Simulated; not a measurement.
# EuMgPb (Pnma): the equilibrium volume

Aim: the volume at which the pressure of EuMgPb (Pnma) vanishes.

Program: an electronic-structure code. Level of theory: DFT PBEsol, scalar-relativistic, plane waves, PAW. These are calculated values, not measurements.

2 further runs of the same task are left out: 1 that didn't finish, 1 set aside as unsound or not needed. Runs told in other sessions of the task aren't counted.

**1. The starting structure**

Symmetry: Pnma, No. 62, orthorhombic system. Conventional cell: a = 8.167 Å, b = 4.952 Å, c = 9.046 Å, α = 90.00°, β = 90.00°, γ = 90.00°. Eu (site symmetry m) has 5 Pb at 3.39 to 3.52 Å and 6 Mg at 3.62 to 3.80 Å in its first shell of neighbours. Mg (site symmetry m) has 4 Pb at 3.02 to 3.15 Å in its first shell of neighbours. Pb (site symmetry m) is surrounded by 4 Mg at 3.02 to 3.15 Å and 5 Eu at 3.39 to 3.52 Å.

Structure file:

```
CELL_PARAMETERS angstrom
8.16716 0.00000 0.00000
0.00000 4.95193 0.00000
0.00000 0.00000 9.04579
ATOMIC_POSITIONS crystal
Eu 0.01911 0.25000 0.31539
Eu 0.51911 0.25000 0.18461
Eu 0.98089 0.75000 0.68461
Eu 0.48089 0.75000 0.81539
Mg 0.15308 0.25000 0.93361
Mg 0.65308 0.25000 0.56639
Mg 0.84692 0.75000 0.06639
Mg 0.34692 0.75000 0.43361
Pb 0.27121 0.25000 0.61310
Pb 0.77121 0.25000 0.88690
Pb 0.72879 0.75000 0.38690
Pb 0.22879 0.75000 0.11310
```

The moments start at Eu 7.00 μB.

**2. At the starting volume (PBEsol, 2×4×2 mesh)**

input.yaml

```yaml
crystal:
  lattice:
    - [8.16715683, 0.0, 0.0]
    - [0.0, 4.95193329, 0.0]
    - [0.0, 0.0, 9.04579124]
  atoms:
    - { symbol: Eu, position: [0.019112, 0.25, 0.315387], spin: 7.0 }
    - { symbol: Eu, position: [0.519112, 0.25, 0.184613], spin: 7.0 }
    - { symbol: Eu, position: [0.980888, 0.75, 0.684613], spin: 7.0 }
    - { symbol: Eu, position: [0.480888, 0.75, 0.815387], spin: 7.0 }
    - { symbol: Mg, position: [0.153083, 0.25, 0.933609] }
    - { symbol: Mg, position: [0.653083, 0.25, 0.566391] }
    - { symbol: Mg, position: [0.846917, 0.75, 0.066391] }
    - { symbol: Mg, position: [0.346917, 0.75, 0.433609] }
    - { symbol: Pb, position: [0.271206, 0.25, 0.613103] }
    - { symbol: Pb, position: [0.771206, 0.25, 0.886897] }
    - { symbol: Pb, position: [0.728794, 0.75, 0.386897] }
    - { symbol: Pb, position: [0.228794, 0.75, 0.113103] }
basis:
  ecutwfc: 420
kpoints:
  mp_grid: { grid: [2, 4, 2] }
hamiltonian:
  xc: pbesol
scf:
  occupations: { method: gaussian, width: 0.1 }
  lower_state_search: "off"
output:
  forces: true
  stress: true
  eigenvalues: true
  populations: true
  hubbard: { sites: [{ species: Eu, l: f }] }
magnetization:
  spin_polarized: true
```

On the command line:

```bash
$ dft run input.yaml --threads 8 --pin off --max-ram 14336MiB --backend cpu --events-out ev --progress --plain --runs-dir out
```

The log of the run:

```text
Warning: RAYON_NUM_THREADS=8 ignored (pool sized by the plan → 8); use --threads N
Eu: projections on atomic orbitals take those of the free atom [Kr 4d10] 4f7 5s2 5p6 5d0 6s2, of charge +0.00 (hamiltonian.pseudopotentials.projection_atoms); the dataset's partial waves leave at most 1.0e-3 of an orbital's norm unspanned inside its sphere
Engine: dft, aarch64-unknown-linux-gnu
Pseudopotentials: kind: paw
Pseudopotential: Eu, paw, valence charge 17, recommended cutoff 420 eV (normal), Eu.paw
Pseudopotential: Mg, paw, valence charge 10, recommended cutoff 420 eV (normal), Mg.paw
Pseudopotential: Pb, paw, valence charge 14, recommended cutoff 420 eV (normal), Pb.paw
Functional definition: PBEsol
  exchange = pbesol_x
  correlation = pbesol_c
Crystal: 12 atoms, lattice volume = 365.841 Å³
Basis set: ecut = 420 eV, 7133 PW (Γ), exchange–correlation on 120×72×128 points (8 copies of the dense FFT grid, shifted against one another)
Bands: 116, of which v1, the nominal top of the filled ones, is band 82 counted from 1 (81 counted from 0)
Symmetry: 8 space group operations
Space group: Pnma (ITA 62), of the structure as read, at distance tolerance 7.2e-5 Å
Magnetic group: BNS 62.441 (UNI 539), of the structure as read, at distance tolerance 7.2e-5 Å
k-points: 12 of 16
Non-local potential: Eu, projectors of the file, l = 0: 3, l = 1: 2, l = 2: 2, l = 3: 3
Non-local potential: Mg, projectors of the file, l = 0: 3, l = 1: 2, l = 2: 1
Non-local potential: Pb, projectors of the file, l = 0: 2, l = 1: 2, l = 2: 2, l = 3: 2
PAW form: soft (Blöchl's): semilocal exchange-correlation on the pseudo side does not see the compensation charge
PAW frozen core: Eu, regenerated for the run's functional, and the local potential with it (the file was generated under x = pbe(κ = 0.804, μ = 0.2195149727645171), c = pbe(β = 0.06672455060314922))
PAW frozen core: Mg, regenerated for the run's functional, and the local potential with it (the file was generated under x = pbe(κ = 0.804, μ = 0.2195149727645171), c = pbe(β = 0.06672455060314922))
PAW frozen core: Pb, regenerated for the run's functional, and the local potential with it (the file was generated under x = pbe(κ = 0.804, μ = 0.2195149727645171), c = pbe(β = 0.06672455060314922))
PAW one-centre angular grid: Eu, 590 points (default); XC on 64 Gauss nodes
PAW one-centre angular grid: Mg, 110 points (default); XC on 64 Gauss nodes
PAW one-centre angular grid: Pb, 590 points (default); XC on 64 Gauss nodes
Initial density: superposition of atomic densities (chi_scale 0.1, normalization cell, long waves kept (reshape's long-wave potential 0.01 eV rms))
Starting moments: Σ|m| = 28 μB on 4 of 12 sites
Initial wavefunctions: pseudopotential atomic-orbital guess
Functional: x = pbesol(κ = 0.804, μ = 0.12345679012345678), c = pbesol(β = 0.046)
SCF iter   1: F=—  HF=-89328.131597 eV  |F-HF|=—  |Δ(HF+E_count)|=         —  Δρ=2.22e-1 (↑2.22e-1 ↓1.36e-1)  dr2=3.95e1  dr2_m=1.05e2  M=28.899 μB ∫|m|=29.235 μB  β_m=1.00  ethr=3.10e-3  ⟨swp⟩=6.6  Hψ=11498  notcnv=0  defer=5
preconditioner: auto → Kerker (q_TF=auto, 2.387 Å⁻¹)  [metal: Δε(μ)=0.030 eV  Ē_g=10.080 eV  σ=0.100 eV  W_gap=0.17  n_scr=74 (ndim 8)  ℏωp=20.5 eV  f_vac=0.000  D(μ)=16.04/eV (n_scr^D=138)]
spin=Collinear: Kerker preconditioning applied to the charge; magnetization (m = ρ↑ − ρ↓) channel mixes plain (no charge-response kernel on spin).
SCF iter   2: F=—  HF=-89306.469376 eV  |F-HF|=—  |Δ(HF+E_count)|=    2.17e1  Δρ=4.75e-2 (↑4.75e-2 ↓3.65e-2)  dr2=3.60e0  dr2_m=5.41e0  M=28.367 μB ∫|m|=29.120 μB  β_m=1.00  ethr=3.10e-3  ⟨swp⟩=3.8  Hψ=6763  notcnv=0  defer=234
SCF iter   3: F=—  HF=-89309.768862 eV  |F-HF|=—  |Δ(HF+E_count)|=    3.30e0  Δρ=1.46e-2 (↑1.46e-2 ↓7.73e-3)  dr2=1.90e0  dr2_m=1.25e-1  M=28.194 μB ∫|m|=28.979 μB  β_m=1.00  ethr=2.20e-3  ⟨swp⟩=4.0  Hψ=5155  notcnv=0  defer=230
SCF iter   4: F=—  HF=-89318.145994 eV  |F-HF|=—  |Δ(HF+E_count)|=    8.38e0  Δρ=1.59e-2 (↑1.59e-2 ↓3.71e-3)  dr2=6.19e-1  dr2_m=2.49e-1  M=27.839 μB ∫|m|=28.412 μB  β_m=0.30  ethr=1.16e-3  ⟨swp⟩=4.0  Hψ=7245  notcnv=0  defer=342
Mixer restart at iter 4: flushing history
spin-set hold released at iteration 4 (site moments contracting): the magnetisation degrees of freedom join the quasi-Newton model from the next iteration; the mixer history was flushed
SCF iter   5: F=—  HF=-89325.949954 eV  |F-HF|=—  |Δ(HF+E_count)|=    7.80e0  Δρ=7.25e-3 (↑7.25e-3 ↓4.77e-3)  dr2=4.86e-1  dr2_m=1.50e-2  M=28.132 μB ∫|m|=28.788 μB  β_m=0.65  ethr=3.77e-4  ⟨swp⟩=3.3  Hψ=4642  notcnv=0  defer=356
SCF iter   6: F=—  HF=-89330.901471 eV  |F-HF|=—  |Δ(HF+E_count)|=    4.95e0  Δρ=4.53e-2 (↑4.53e-2 ↓4.16e-3)  dr2=5.97e0  dr2_m=2.02e0  M=27.440 μB ∫|m|=27.838 μB  β_m=0.57  ethr=2.96e-4  ⟨swp⟩=4.1  Hψ=6162  notcnv=0  defer=365
SCF iter   7: F=—  HF=-89331.261739 eV  |F-HF|=—  |Δ(HF+E_count)|=   3.60e-1  Δρ=4.54e-3 (↑4.54e-3 ↓1.55e-3)  dr2=1.22e-1  dr2_m=1.11e-2  M=28.097 μB ∫|m|=28.686 μB  β_m=0.60  ethr=2.96e-4  ⟨swp⟩=4.4  Hψ=5300  notcnv=0  defer=367
SCF iter   8: F=—  HF=-89331.257182 eV  |F-HF|=—  |Δ(HF+E_count)|=   4.56e-3  Δρ=7.52e-4 (↑7.52e-4 ↓7.18e-4)  dr2=7.82e-3  dr2_m=5.64e-4  M=28.050 μB ∫|m|=28.618 μB  β_m=0.80  ethr=7.42e-5  ⟨swp⟩=2.0  Hψ=3371  notcnv=0  defer=367
SCF iter   9: F=—  HF=-89331.257704 eV  |F-HF|=—  |Δ(HF+E_count)|=   5.23e-4  Δρ=8.97e-4 (↑8.97e-4 ↓1.50e-4)  dr2=3.14e-3  dr2_m=6.03e-4  M=28.030 μB ∫|m|=28.598 μB  β_m=0.90  ethr=4.77e-6  ⟨swp⟩=2.1  Hψ=3439  notcnv=0  defer=367
SCF iter  10: F=—  HF=-89331.257816 eV  |F-HF|=—  |Δ(HF+E_count)|=   1.12e-4  Δρ=9.40e-4 (↑9.40e-4 ↓6.45e-5)  dr2=3.13e-3  dr2_m=7.65e-4  M=28.030 μB ∫|m|=28.599 μB  β_m=0.95  ethr=1.91e-6  ⟨swp⟩=1.0  Hψ=2417  notcnv=0  defer=367
SCF iter  11: F=—  HF=-89331.257577 eV  |F-HF|=—  |Δ(HF+E_count)|=   2.39e-4  Δρ=2.35e-4 (↑2.35e-4 ↓1.99e-5)  dr2=2.20e-4  dr2_m=4.83e-5  M=28.041 μB ∫|m|=28.615 μB  β_m=0.73  ethr=1.91e-6  ⟨swp⟩=1.0  Hψ=2417  notcnv=0  defer=367
SCF iter  12: F=—  HF=-89331.257552 eV  |F-HF|=—  |Δ(HF+E_count)|=   2.59e-5  Δρ=4.77e-5 (↑4.77e-5 ↓1.03e-5)  dr2=1.00e-5  dr2_m=2.33e-6  M=28.045 μB ∫|m|=28.620 μB  β_m=0.77  ethr=1.34e-7  ⟨swp⟩=1.2  Hψ=2425  notcnv=0  defer=367
SCF iter  13: F=—  HF=-89331.257663 eV  |F-HF|=—  |Δ(HF+E_count)|=   1.12e-4  Δρ=3.49e-5 (↑3.49e-5 ↓3.03e-6)  dr2=4.40e-6  dr2_m=1.06e-6  M=28.047 μB ∫|m|=28.623 μB  β_m=0.89  ethr=6.11e-9  ⟨swp⟩=2.3  Hψ=3668  notcnv=0  defer=367
SCF iter  14: F=—  HF=-89331.257663 eV  |F-HF|=—  |Δ(HF+E_count)|=   4.27e-7  Δρ=4.84e-6 (↑4.84e-6 ↓1.28e-6)  dr2=1.00e-7  dr2_m=2.44e-8  M=28.046 μB ∫|m|=28.622 μB  β_m=0.94  ethr=6.10e-11  ⟨swp⟩=13.8  Hψ=16578  notcnv=0
SCF iter  15: F=-89331.257663 eV  HF=-89331.257663 eV  |F-HF|=1.89e-8  |Δ(HF+E_count)|=   8.25e-9  Δρ=2.18e-6 (↑2.18e-6 ↓3.43e-7)  dr2=1.83e-8  dr2_m=4.34e-9  M=28.046 μB ∫|m|=28.622 μB  ethr=6.10e-11  ⟨swp⟩=3.9  Hψ=7070  notcnv=0
SCF 1 converged in 15 iterations: F = -89331.257663 eV  dr2 = 1.83e-8
SCF converged after 15 iterations
Magnetization: 28.0462 μB (96.0231 up, 67.9769 down)
Absolute magnetization: 28.6372 μB (∫|ρ↑−ρ↓|, with the PAW one-centre terms)
Spin contamination: 0.0977 ħ² per cell (⟨S²⟩ above its minimum at these occupations)
Per-site moments (μB) at R_I (Å): [(6.859095374457253, 1.398350400784766), (6.859095374457248, 1.398350400784766), (6.859095374457254, 1.398350400784766), (6.859095374457248, 1.3983504007847662), (-0.0010522044215248148, 1.247705006827119), (-0.001052204421525041, 1.2477050068271192), (-0.0010522044215250342, 1.2477050068271187), (-0.0010522044215256373, 1.2477050068271187), (-0.035167768439962284, 1.2477050068271187), (-0.03516776843996273, 1.2477050068271187), (-0.03516776843996226, 1.2477050068271192), (-0.035167768439962686, 1.247705006827119)]
Free energy (F): -89331.257663 eV
Harris-Foulkes:  -89331.257663 eV  (|F-HF|=1.89e-8)
Internal energy: -89331.233866 eV  (E = F + TS)
E sigma→0 (E₀):  -89331.245765 eV
Entropy (-TS):   -0.023797 eV (-1.983 meV/atom)
Fermi energy:    9.115375 eV
--- Per-component energies (eV) ---
  E_band       = -1698.815379
  E_kinetic    = 2871.346730
  E_local      = -19004.001755  (includes V_loc(G=0)·N_el)
  E_nonlocal   = 3696.895660
  E_hartree    = 7297.460436
  E_xc         = -1687.431899
  E_vxc        = -1481.307992  (∫ρ·V_xc dr)
  E_paw        = -67315.572290  (= ΣΔE_a)
  E_vpaw       = -2376.654481  (= ΣTr[D̂ρ^β])
  E_aug_tail   = 0.000185  (compensation charges beyond the density's cutoff)
  E_ewald      = -15192.762174
  E_core_change = 2.831240  (= ΣΔE_core)
  E_smearing   = -0.023797  (= −TS)
  E_closure    = -0.000000  (closes the sum)
  Σ components = -89331.257663   (vs F -89331.257663, Δ=0.00e0)
--- Forces (eV/Å), atoms counted from 1 ---
  atom   1  Eu    -0.05309296     0.00000000    -0.17159503
  atom   2  Eu    -0.05309296     0.00000000     0.17159503
  atom   3  Eu     0.05309296     0.00000000     0.17159503
  atom   4  Eu     0.05309296     0.00000000    -0.17159503
  atom   5  Mg    -0.09565322     0.00000000     0.03165746
  atom   6  Mg    -0.09565322     0.00000000    -0.03165746
  atom   7  Mg     0.09565322     0.00000000    -0.03165746
  atom   8  Mg     0.09565322     0.00000000     0.03165746
  atom   9  Pb     0.01340668     0.00000000     0.00857370
  atom  10  Pb     0.01340668     0.00000000    -0.00857370
  atom  11  Pb    -0.01340668     0.00000000    -0.00857370
  atom  12  Pb    -0.01340668     0.00000000     0.00857370
  max |Σ_I F_I| component: 2.78e-17 eV/Å
--- Stress (GPa, compression-positive) ---
       -3.095067       0.000000       0.000000
        0.000000      -2.855488       0.000000
        0.000000       0.000000      -2.507887
  P = ⅓ Tr σ = -2.8195 GPa (-28.195 kbar)
--- Band table (eV; the first three rows and the last of 24) ---
  k-point 0 ↑: bands = ["-66.8579", "-66.8579", "-66.8578", "-66.8578", "-33.8034", "-33.8034", "-33.8021", "-33.8021", "-33.7990", "-33.7990", "-33.7980", "-33.7980", "-33.7945", "-33.7944", "-33.7944", "-33.7943", "-32.3363", "-32.3329", "-32.3318", "-32.3285", "-11.1855", "-11.1831", "-11.1763", "-11.1624", "-11.1087", "-11.1051", "-11.0993", "-11.0980", "-11.0697", "-11.0650", "-11.0628", "-11.0601", "-7.2733", "-7.2636", "-7.2621", "-7.2612", "-7.2608", "-7.2595", "-7.2592", "-7.2549", "-7.2334", "-7.2325", "-7.2310", "-7.2281", "-7.2155", "-7.2152", "-7.2141", "-7.2113", "-7.2085", "-7.2083", "-7.2020", "-7.1991", "-0.1450", "0.6874", "0.7270", "0.8008", "5.0578", "5.2715", "6.0044", "6.8567", "6.9630", "7.7894", "7.8516", "7.8690", "8.1591", "8.4512", "8.5250", "8.5314", "8.5883", "8.6165", "8.6363", "8.7881", "8.7888", "8.7926", "8.7938", "8.7974", "8.8012", "8.8014", "8.8093", "8.8117", "8.8121", "8.8172", "8.8246", "8.8335", "8.8355", "8.8363", "8.8399", "8.8414", "8.8452", "8.8477", "8.8712", "8.8869", "8.9706", "8.9874", "9.0993", "9.2279", "9.3079", "9.4342", "9.5754", "9.5776", "9.9415", "10.2876", "10.3221", "10.4635", "10.5571", "10.8676", "11.4286", "11.4605", "11.5026", "11.5262", "11.9243", "12.2077", "12.4031", "12.4143", "12.5781", "12.6640"]
  k-point 1 ↑: bands = ["-66.8579", "-66.8579", "-66.8578", "-66.8578", "-33.8034", "-33.8034", "-33.8021", "-33.8021", "-33.7990", "-33.7990", "-33.7980", "-33.7980", "-33.7945", "-33.7945", "-33.7943", "-33.7943", "-32.3351", "-32.3351", "-32.3296", "-32.3296", "-11.1802", "-11.1802", "-11.1732", "-11.1732", "-11.1031", "-11.1031", "-11.1025", "-11.1025", "-11.0646", "-11.0646", "-11.0644", "-11.0644", "-7.2693", "-7.2693", "-7.2608", "-7.2608", "-7.2601", "-7.2601", "-7.2566", "-7.2566", "-7.2332", "-7.2332", "-7.2291", "-7.2291", "-7.2149", "-7.2149", "-7.2138", "-7.2138", "-7.2085", "-7.2085", "-7.2005", "-7.2005", "0.1646", "0.1646", "0.8414", "0.8414", "5.5454", "5.5454", "6.4505", "6.4505", "6.6252", "6.6252", "7.8369", "7.8369", "8.1873", "8.1873", "8.2883", "8.2883", "8.7367", "8.7367", "8.7874", "8.7874", "8.7965", "8.7965", "8.7966", "8.7966", "8.8066", "8.8066", "8.8122", "8.8122", "8.8199", "8.8199", "8.8200", "8.8200", "8.8294", "8.8294", "8.8618", "8.8618", "8.8662", "8.8662", "8.8922", "8.8922", "8.9980", "8.9980", "9.0009", "9.0009", "9.1922", "9.1922", "10.2515", "10.2515", "10.3513", "10.3513", "10.5432", "10.5432", "10.8680", "10.8680", "11.2836", "11.2836", "11.6261", "11.6261", "12.1348", "12.1348", "12.5136", "12.5136", "13.0465", "13.0465"]
  k-point 2 ↑: bands = ["-66.8578", "-66.8578", "-66.8578", "-66.8578", "-33.8032", "-33.8032", "-33.8024", "-33.8024", "-33.7988", "-33.7988", "-33.7981", "-33.7981", "-33.7944", "-33.7944", "-33.7944", "-33.7943", "-32.3355", "-32.3323", "-32.3321", "-32.3290", "-11.1787", "-11.1784", "-11.1723", "-11.1606", "-11.1393", "-11.1275", "-11.0922", "-11.0825", "-11.0821", "-11.0693", "-11.0652", "-11.0638", "-7.2717", "-7.2677", "-7.2666", "-7.2637", "-7.2581", "-7.2558", "-7.2548", "-7.2539", "-7.2318", "-7.2312", "-7.2300", "-7.2288", "-7.2127", "-7.2100", "-7.2098", "-7.2078", "-7.2075", "-7.2061", "-7.2052", "-7.2044", "0.1385", "0.7887", "0.7913", "0.8365", "5.1586", "5.6668", "6.1430", "6.2874", "6.4631", "6.6197", "7.2531", "7.4348", "7.6167", "7.8221", "8.2072", "8.4452", "8.7434", "8.7635", "8.7886", "8.7892", "8.7902", "8.7931", "8.7949", "8.7992", "8.7998", "8.8075", "8.8160", "8.8162", "8.8172", "8.8203", "8.8242", "8.8272", "8.8359", "8.8374", "8.8381", "8.8473", "8.8514", "8.8588", "8.8664", "8.8744", "8.8779", "8.9198", "8.9692", "9.0254", "9.2245", "9.6371", "9.9466", "10.0417", "10.1077", "10.3778", "10.7754", "11.0544", "11.0687", "11.2255", "11.3363", "11.3556", "11.8500", "11.8854", "12.0196", "12.1343", "12.3753", "12.6084", "12.6304", "12.8622"]
  k-point 11 ↓: bands = ["-66.8582", "-66.8582", "-66.8582", "-66.8582", "-33.8034", "-33.8034", "-33.8034", "-33.8034", "-33.7986", "-33.7986", "-33.7986", "-33.7986", "-33.7953", "-33.7953", "-33.7953", "-33.7953", "-29.2578", "-29.2578", "-29.2578", "-29.2578", "-8.8943", "-8.8943", "-8.8943", "-8.8943", "-8.8343", "-8.8343", "-8.8343", "-8.8343", "-8.7897", "-8.7897", "-8.7897", "-8.7897", "-7.2754", "-7.2754", "-7.2754", "-7.2754", "-7.2615", "-7.2615", "-7.2615", "-7.2615", "-7.2342", "-7.2342", "-7.2342", "-7.2342", "-7.2086", "-7.2086", "-7.2086", "-7.2086", "-7.2026", "-7.2026", "-7.2026", "-7.2026", "0.7817", "0.7817", "0.7817", "0.7817", "5.4542", "5.4542", "5.4542", "5.4542", "7.6117", "7.6117", "7.6117", "7.6117", "8.1341", "8.1341", "8.1341", "8.1341", "9.5553", "9.5553", "9.5553", "9.5553", "10.3587", "10.3587", "10.3587", "10.3587", "12.3355", "12.3355", "12.3355", "12.3355", "12.7330", "12.7330", "12.7330", "12.7330", "13.0553", "13.0553", "13.0553", "13.0553", "13.3514", "13.3514", "13.3514", "13.3514", "13.4107", "13.4107", "13.4107", "13.4107", "13.4456", "13.4456", "13.4456", "13.4456", "13.4803", "13.4803", "13.4803", "13.4803", "13.5044", "13.5044", "13.5044", "13.5044", "13.5715", "13.5715", "13.5715", "13.5715", "13.7874", "13.7874", "13.7874", "13.7874"]
--- Löwdin populations: 12 sites ---
  site symbol       q [e]    m [muB]
     0     Eu     17.0445     7.0943
     1     Eu     17.0445     7.0943
     2     Eu     17.0445     7.0943
     3     Eu     17.0445     7.0943
     4     Mg      8.6631     0.0016
     5     Mg      8.6631     0.0016
     6     Mg      8.6631     0.0016
     7     Mg      8.6631     0.0016
     8     Pb     15.1037    -0.0986
     9     Pb     15.1037    -0.0986
    10     Pb     15.1037    -0.0986
    11     Pb     15.1037    -0.0986
  spilling = 0.004601 (of n_electrons = 164.000000)
--- Occupation matrices: 4 shells (Löwdin-built; ε = 2.00e-2, provisional) ---
  Eu0 f_4F: site group Cs (m)
  Eu0 f_4F up     Tr n = 6.8729  λ = 0.970 0.976 0.979 0.983 0.984 0.989 0.992  [7× z3 0.14 A'(0.57)]
  Eu0 f_4F dn     Tr n = 0.0178  λ = 0.001 0.002 0.002 0.003 0.003 0.003 0.004  [7× z3 0.14 A'(0.57)]
  Eu1 f_4F: site group Cs (m)
  Eu1 f_4F up     Tr n = 6.8729  λ = 0.970 0.976 0.979 0.983 0.984 0.989 0.992  [7× z3 0.14 A'(0.57)]
  Eu1 f_4F dn     Tr n = 0.0178  λ = 0.001 0.002 0.002 0.003 0.003 0.003 0.004  [7× z3 0.14 A'(0.57)]
  Eu2 f_4F: site group Cs (m)
  Eu2 f_4F up     Tr n = 6.8729  λ = 0.970 0.976 0.979 0.983 0.984 0.989 0.992  [7× z3 0.14 A'(0.57)]
  Eu2 f_4F dn     Tr n = 0.0178  λ = 0.001 0.002 0.002 0.003 0.003 0.003 0.004  [7× z3 0.14 A'(0.57)]
  Eu3 f_4F: site group Cs (m)
  Eu3 f_4F up     Tr n = 6.8729  λ = 0.970 0.976 0.979 0.983 0.984 0.989 0.992  [7× z3 0.14 A'(0.57)]
  Eu3 f_4F dn     Tr n = 0.0178  λ = 0.001 0.002 0.002 0.003 0.003 0.003 0.004  [7× z3 0.14 A'(0.57)]
  Tr n, λ and their labels are of the run-group-symmetrised matrices; stabiliser: 8 of 16 elements of G0×{1,Θ} (closed), max defect 1.1e-15 at τ = 4.2e-3
```

It took 19 s on 8 threads of Arm Neoverse V2, shared host; peak memory 2.2 GiB.

This gives: volume 30.487 Å³/atom, pressure -2.82 GPa, metallic, spin moments in the atoms' spheres Eu 6.86 μB.

(Continued in part 2 of 3.)
